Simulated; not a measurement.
**C3H9BO: inputs that go wrong**

3 inputs were typed for C3H9BO. Each is run as it stands; the log then has to tell whether the result can be used.

The runs use an electronic-structure code, Gaussian basis; the settings change from run to run.

**1. The geometry**

An earlier PBE0-D4 in a triple-zeta def2 set relaxation fixed the geometry.

SMILES `BC(C)(C)O`, 14 atoms, charge 0, spin multiplicity 1.

Atoms are counted from 1 here; the program's logs count them from 0.

Bond lengths: B1–C2 1.555 Å, B1–H6 1.196 Å, B1–H7 1.201 Å, C2–C3 1.499 Å, C2–C4 1.498 Å, C2–O5 1.530 Å, C3–H8 1.093 Å, C3–H9 1.096 Å, C3–H10 1.093 Å, C4–H11 1.093 Å, C4–H12 1.090 Å, C4–H13 1.095 Å, O5–H14 0.964 Å. Angles: C2–B1–H6 120.0°, C2–B1–H7 118.5°, H6–B1–H7 120.4°, B1–C2–C3 121.9°, B1–C2–C4 121.5°, B1–C2–O5 65.3°, C3–C2–C4 114.6°, C3–C2–O5 110.8°, C4–C2–O5 107.8°, C2–C3–H8 111.7°, C2–C3–H9 112.2°, C2–C3–H10 108.8°, H8–C3–H9 109.5°, H8–C3–H10 106.9°, H9–C3–H10 107.5°, C2–C4–H11 108.7°, C2–C4–H12 111.0°, C2–C4–H13 112.1° and more.

**2. Attempt 1**

Contents of in.yaml:

```yaml
crystal:
  periodic: [false, false, false]
  atoms:
    - {symbol: B, position_ang: [-2.688047, 2.023228, -0.934690]}
    - {symbol: C, position_ang: [-0.155483, 0.000495, 0.161759]}
    - {symbol: C, position_ang: [2.920140, 1.120326, 0.568293]}
    - {symbol: C, position_ang: [-0.768493, -2.891919, 1.617086]}
    - {symbol: O, position_ang: [-0.893406, -0.313693, -3.106995]}
    - {symbol: H, position_ang: [-5.191941, 1.258744, -0.672851]}
    - {symbol: H, position_ang: [-2.114082, 4.514006, -1.601457]}
    - {symbol: H, position_ang: [3.297758, 3.151639, -0.661947]}
    - {symbol: H, position_ang: [4.575902, -0.518198, -0.055782]}
    - {symbol: H, position_ang: [3.254629, 1.638041, 2.892175]}
    - {symbol: H, position_ang: [-0.766039, -2.570479, 4.000533]}
    - {symbol: H, position_ang: [-2.928391, -3.726199, 0.993400]}
    - {symbol: H, position_ang: [0.900134, -4.546427, 1.085216]}
    - {symbol: H, position_ang: [0.528943, 0.796413, -4.221381]}
basis:
  gaussian: {orbitals: 6-31G}
magnetization: {spin_polarized: true, initial_magnetization: 2}
hamiltonian: {xc: {name: B2PLYP}}
output: {forces: true}
```

On the command line:

```console
$ dft run in.yaml --threads 4 --pin off --events-out ev --progress --plain --max-ram 10444MiB
```

Standard output, cut to the lines that bear on the results:

```text
Functional definition: B2PLYP
  name "B2PLYP"
  cite "Grimme, J. Chem. Phys. 124, 034108 (2006) doi:10.1063/1.2148954"
  cite "Becke, Phys. Rev. A 38, 3098 (1988) doi:10.1103/PhysRevA.38.3098"
  cite "Lee, Yang & Parr, Phys. Rev. B 37, 785 (1988) doi:10.1103/PhysRevB.37.785"
[...]
872 factors; integrals over basis functions are off by at most 3.6e-4 eV
[...]
mean field -5918.31589817 eV, -217.4940976793 hartree, gradient 2.8e-6 eV, S^2 8.850501; 10 other end points of the search recorded, 0 dependent functions left out
5 core orbitals not correlated: weight in the atoms' cores, before any rotation towards them, 1.000 or more for the frozen orbitals, at most 0.000 for the correlated occupied ones
reference -5918.31629456 eV, -217.4941122462 hartree; 16, 14 occupied and 42, 44 virtual orbitals, 872 factors
second order -6.08998302 eV of doubles, -0.00000000 eV of singles
[...]
Total energy: -5919.96058998 eV, -217.5545389882 hartree
Atom 0 at    -2.688047     2.023228    -0.934690 Å, force    -0.493019     0.433920    -0.098102 eV/Å
Atom 1 at    -0.155483     0.000495     0.161759 Å, force     0.032502    -0.024389    -0.012057 eV/Å
Atom 2 at     2.920140     1.120326     0.568293 Å, force     0.482062     0.196064     0.094133 eV/Å
Atom 3 at    -0.768493    -2.891919     1.617086 Å, force    -0.119668    -0.453702     0.236465 eV/Å
Atom 4 at    -0.893406    -0.313693    -3.106995 Å, force     0.509236     0.394350    -0.307795 eV/Å
Atom 5 at    -5.191941     1.258744    -0.672851 Å, force     0.618428     0.115615    -0.046656 eV/Å
Atom 6 at    -2.114082     4.514006    -1.601457 Å, force    -0.065550    -0.596259     0.156039 eV/Å
Atom 7 at     3.297758     3.151639    -0.661947 Å, force    -0.114996    -0.457890     0.262897 eV/Å
Atom 8 at     4.575902    -0.518198    -0.055782 Å, force    -0.385785     0.338352     0.126675 eV/Å
Atom 9 at     3.254629     1.638041     2.892175 Å, force    -0.108940    -0.126028    -0.511233 eV/Å
Atom 10 at    -0.766039    -2.570479     4.000533 Å, force     0.006847    -0.034781    -0.531437 eV/Å
Atom 11 at    -2.928391    -3.726199     0.993400 Å, force     0.494275     0.216275     0.124070 eV/Å
Atom 12 at     0.900134    -4.546427     1.085216 Å, force    -0.355750     0.386515     0.098320 eV/Å
Atom 13 at     0.528943     0.796413    -4.221381 Å, force    -0.499643    -0.388042     0.408681 eV/Å
Dipole moment:     0.162821    -0.032224    -0.110201 e Å
```

Run time: 8 s. Hardware: 4 threads of AMD EPYC 9R45, shared host.

**Diagnosis.** The run converged, but a converged run isn't a right one. The geometry is stretched to more than twice its size. The shortest distance is 2.12 Å (O5–H14), against 0.96 Å in the relaxed molecule. It also asks for charge 0 and multiplicity 3, another species or state than the molecule above. Its energy is no property of the relaxed molecule. Fix: use the relaxed coordinates, and set charge and spin to those of the species named.

**3. Attempt 2**

Contents of in.yaml:

```yaml
crystal:
  periodic: [false, false, false]
  atoms:
    - {symbol: B, position_ang: [-1.221839, 0.919649, -0.424859]}
    - {symbol: C, position_ang: [-0.070674, 0.000225, 0.073527]}
    - {symbol: C, position_ang: [1.327336, 0.509239, 0.258315]}
    - {symbol: C, position_ang: [-0.349315, -1.314509, 0.735039]}
    - {symbol: O, position_ang: [-0.406094, -0.142588, -1.412271]}
    - {symbol: H, position_ang: [-2.359973, 0.572156, -0.305841]}
    - {symbol: H, position_ang: [-0.960947, 2.051821, -0.727935]}
    - {symbol: H, position_ang: [1.498981, 1.432563, -0.300885]}
    - {symbol: H, position_ang: [2.079955, -0.235544, -0.025356]}
    - {symbol: H, position_ang: [1.479377, 0.744564, 1.314625]}
    - {symbol: H, position_ang: [-0.348199, -1.168400, 1.818424]}
    - {symbol: H, position_ang: [-1.331087, -1.693727, 0.451546]}
    - {symbol: H, position_ang: [0.409152, -2.066558, 0.493280]}
    - {symbol: H, position_ang: [0.240428, 0.362006, -1.918809]}
basis:
  gaussian: {orbitals: LANL2DZ}
total_charge: 1
magnetization: {spin_polarized: true, initial_magnetization: 1}
hamiltonian: {xc: {name: r2SCAN50}, dispersion: d3bj}
```

Launched as before.

Standard output:

```text
Error: <dir> can't be read: No such file or directory (os error 2)
```

It took 0.05 s on 4 threads of AMD EPYC 9R45, shared host.

Diagnosis: The run ended at the input check. The line that matters: «<dir> can't be read: No such file or directory (os error 2)» The program finds no basis under the name given. Remedy: choose a basis that the program's library holds for every element. The input also asks for charge 1 and multiplicity 2, not those of the species named; set them back first.

**4. Attempt 3**

Contents of in.yaml:

```yaml
crystal:
  periodic: [false, false, false]
  atoms:
    - {symbol: B, position_ang: [-1.151716, 0.905799, -0.347542]}
    - {symbol: C, position_ang: [-0.049755, 0.035260, 0.163287]}
    - {symbol: C, position_ang: [1.537526, 0.430250, 0.225633]}
    - {symbol: C, position_ang: [-0.143322, -1.256935, 0.756896]}
    - {symbol: O, position_ang: [-0.298585, -0.354125, -1.480235]}
    - {symbol: H, position_ang: [-2.431667, 0.675924, -0.347477]}
    - {symbol: H, position_ang: [-0.988296, 1.753096, -0.832500]}
    - {symbol: H, position_ang: [1.473132, 1.372535, -0.018404]}
    - {symbol: H, position_ang: [2.269645, -0.022079, 0.165230]}
    - {symbol: H, position_ang: [1.455152, 0.691222, 1.643994]}
    - {symbol: H, position_ang: [-0.446753, -1.270559, 1.777991]}
    - {symbol: H, position_ang: [-1.323019, -1.988134, 0.559324]}
    - {symbol: H, position_ang: [0.369528, -1.928214, 0.424577]}
    - {symbol: H, position_ang: [0.647175, 0.406883, -1.987244]}
basis:
  gaussian: {orbitals: def2-TZVPD}
magnetization: {spin_polarized: true, initial_magnetization: 0}
hamiltonian: {xc: {name: revPBE0}, dispersion: d3bjatm}
relax: {f_tol: 0.001, max_steps: 3}
output: {forces: true}
```

Same command.

Standard output:

```text
Functional definition: revPBE0
  name "revPBE0"
  cite "Zhang & Yang, Phys. Rev. Lett. 80, 890 (1998) doi:10.1103/PhysRevLett.80.890"
  cite "Adamo & Barone, J. Chem. Phys. 110, 6158 (1999) doi:10.1063/1.478522"
  cite "Perdew, Burke & Ernzerhof, Phys. Rev. Lett. 77, 3865 (1996) doi:10.1103/PhysRevLett.77.3865"
  parameter a = 0.25
  parameter kappa = 1.245
  parameter beta = 0.06672455060314922
  exchange = (1 - a)*pbe_x(kappa = kappa, mu = beta*pi^2/3) + a*exact_x
  correlation = pbe_c(beta = beta)
1330 factors; their error is unknown
mean field evaluation 1: about -5959.8372 eV, gradient 4.9e1 eV
mean field evaluation 2: about -5949.2436 eV, gradient 6.7e1 eV
mean field evaluation 4: about -5971.3179 eV, gradient 7.3e0 eV
mean field evaluation 8: about -5971.5316 eV, gradient 1.8e-1 eV
mean field evaluation 16: about -5971.5134 eV, gradient 2.7e-4 eV
mean field -5971.51340549 eV, -219.4490700145 hartree, gradient 1.6e-5 eV, S^2 0.000000; 0 other end points of the search recorded, 0 dependent functions left out
the calculation of the forces begins
reference -5971.51345890 eV, -219.4490719772 hartree; 20, 20 occupied and 249, 249 virtual orbitals, 1330 factors
relax step   1: F+E_penalty+E_count = -5972.16611860 eV  Δ(F+E_penalty+E_count) = +0.000e0 eV  max|allowed force component| = 1.656e1 eV/Å  Δτ_max = 0.0000 Å  (41 SCF iters, accepted)
these checks for a lower state are left out or cut short: starts, cluster_reference, orbital_swaps, neighbouring_geometries, increment
1330 factors; their error is unknown
mean field -5978.96815927 eV, -219.7230271631 hartree, gradient 1.8e-5 eV, S^2 0.000000; 0 other end points of the search recorded, 0 dependent functions left out
the calculation of the forces begins
reference -5978.96821388 eV, -219.7230291699 hartree; 20, 20 occupied and 249, 249 virtual orbitals, 1330 factors
relax step   2: F+E_penalty+E_count = -5979.55415292 eV  Δ(F+E_penalty+E_count) = -7.388e0 eV  max|allowed force component| = 4.423e0 eV/Å  Δτ_max = 0.1934 Å  (42 SCF iters, accepted)
these checks for a lower state are left out or cut short: starts, cluster_reference, orbital_swaps, neighbouring_geometries, increment
1330 factors; their error is unknown
mean field evaluation 32: about -5979.7249 eV, gradient 6.8e-3 eV
mean field -5979.72494102 eV, -219.7508383794 hartree, gradient 1.1e-5 eV, S^2 0.000000; 0 other end points of the search recorded, 0 dependent functions left out
the calculation of the forces begins
reference -5979.72499585 eV, -219.7508403942 hartree; 20, 20 occupied and 249, 249 virtual orbitals, 1330 factors
relax step   3: F+E_penalty+E_count = -5980.31713705 eV  Δ(F+E_penalty+E_count) = -7.630e-1 eV  max|allowed force component| = 2.751e0 eV/Å  Δτ_max = 0.2000 Å  (37 SCF iters, accepted)
Error: geometry relaxation did not converge after 3 steps: max|allowed force component| = 2.75e0 eV/Å (threshold 1.0e-3). Raise `relax.max_steps` over both its present limit and 3, loosen `relax.f_tol`, or start from a geometry closer to equilibrium. Where this run's directory can be resumed (`checkpoint.write`), a resume goes on for up to `relax.max_steps` more
```

It took 8.5 s on 4 threads of AMD EPYC 9R45, shared host; peak memory 0.92 GiB.

Diagnosis: It stopped unconverged. The relaxation is allowed too few steps for its threshold. The start was also shaken off the relaxed geometry, so there is far to go. To mend it, raise relax.max_steps.

**5. How the tries ended**

| attempt | level | ended | cause | time |
| --- | --- | --- | --- | --- |
| 1 | B2PLYP/6-31G | converged | the geometry is stretched to more than twice its size | 8 s |
| 2 | r2SCAN50/LANL2DZ | refused | the program finds no basis under the name given | 0.05 s |
| 3 | revPBE0/def2-TZVPD | not converged | the relaxation is allowed too few steps for its threshold | 8.5 s |

**Reading.** 1 converged, 1 refused, 1 not converged. A refusal costs next to no computing time. The dangerous case is the input that converges on a wrong geometry, charge, spin, basis or grid: often only a look at the input shows it.
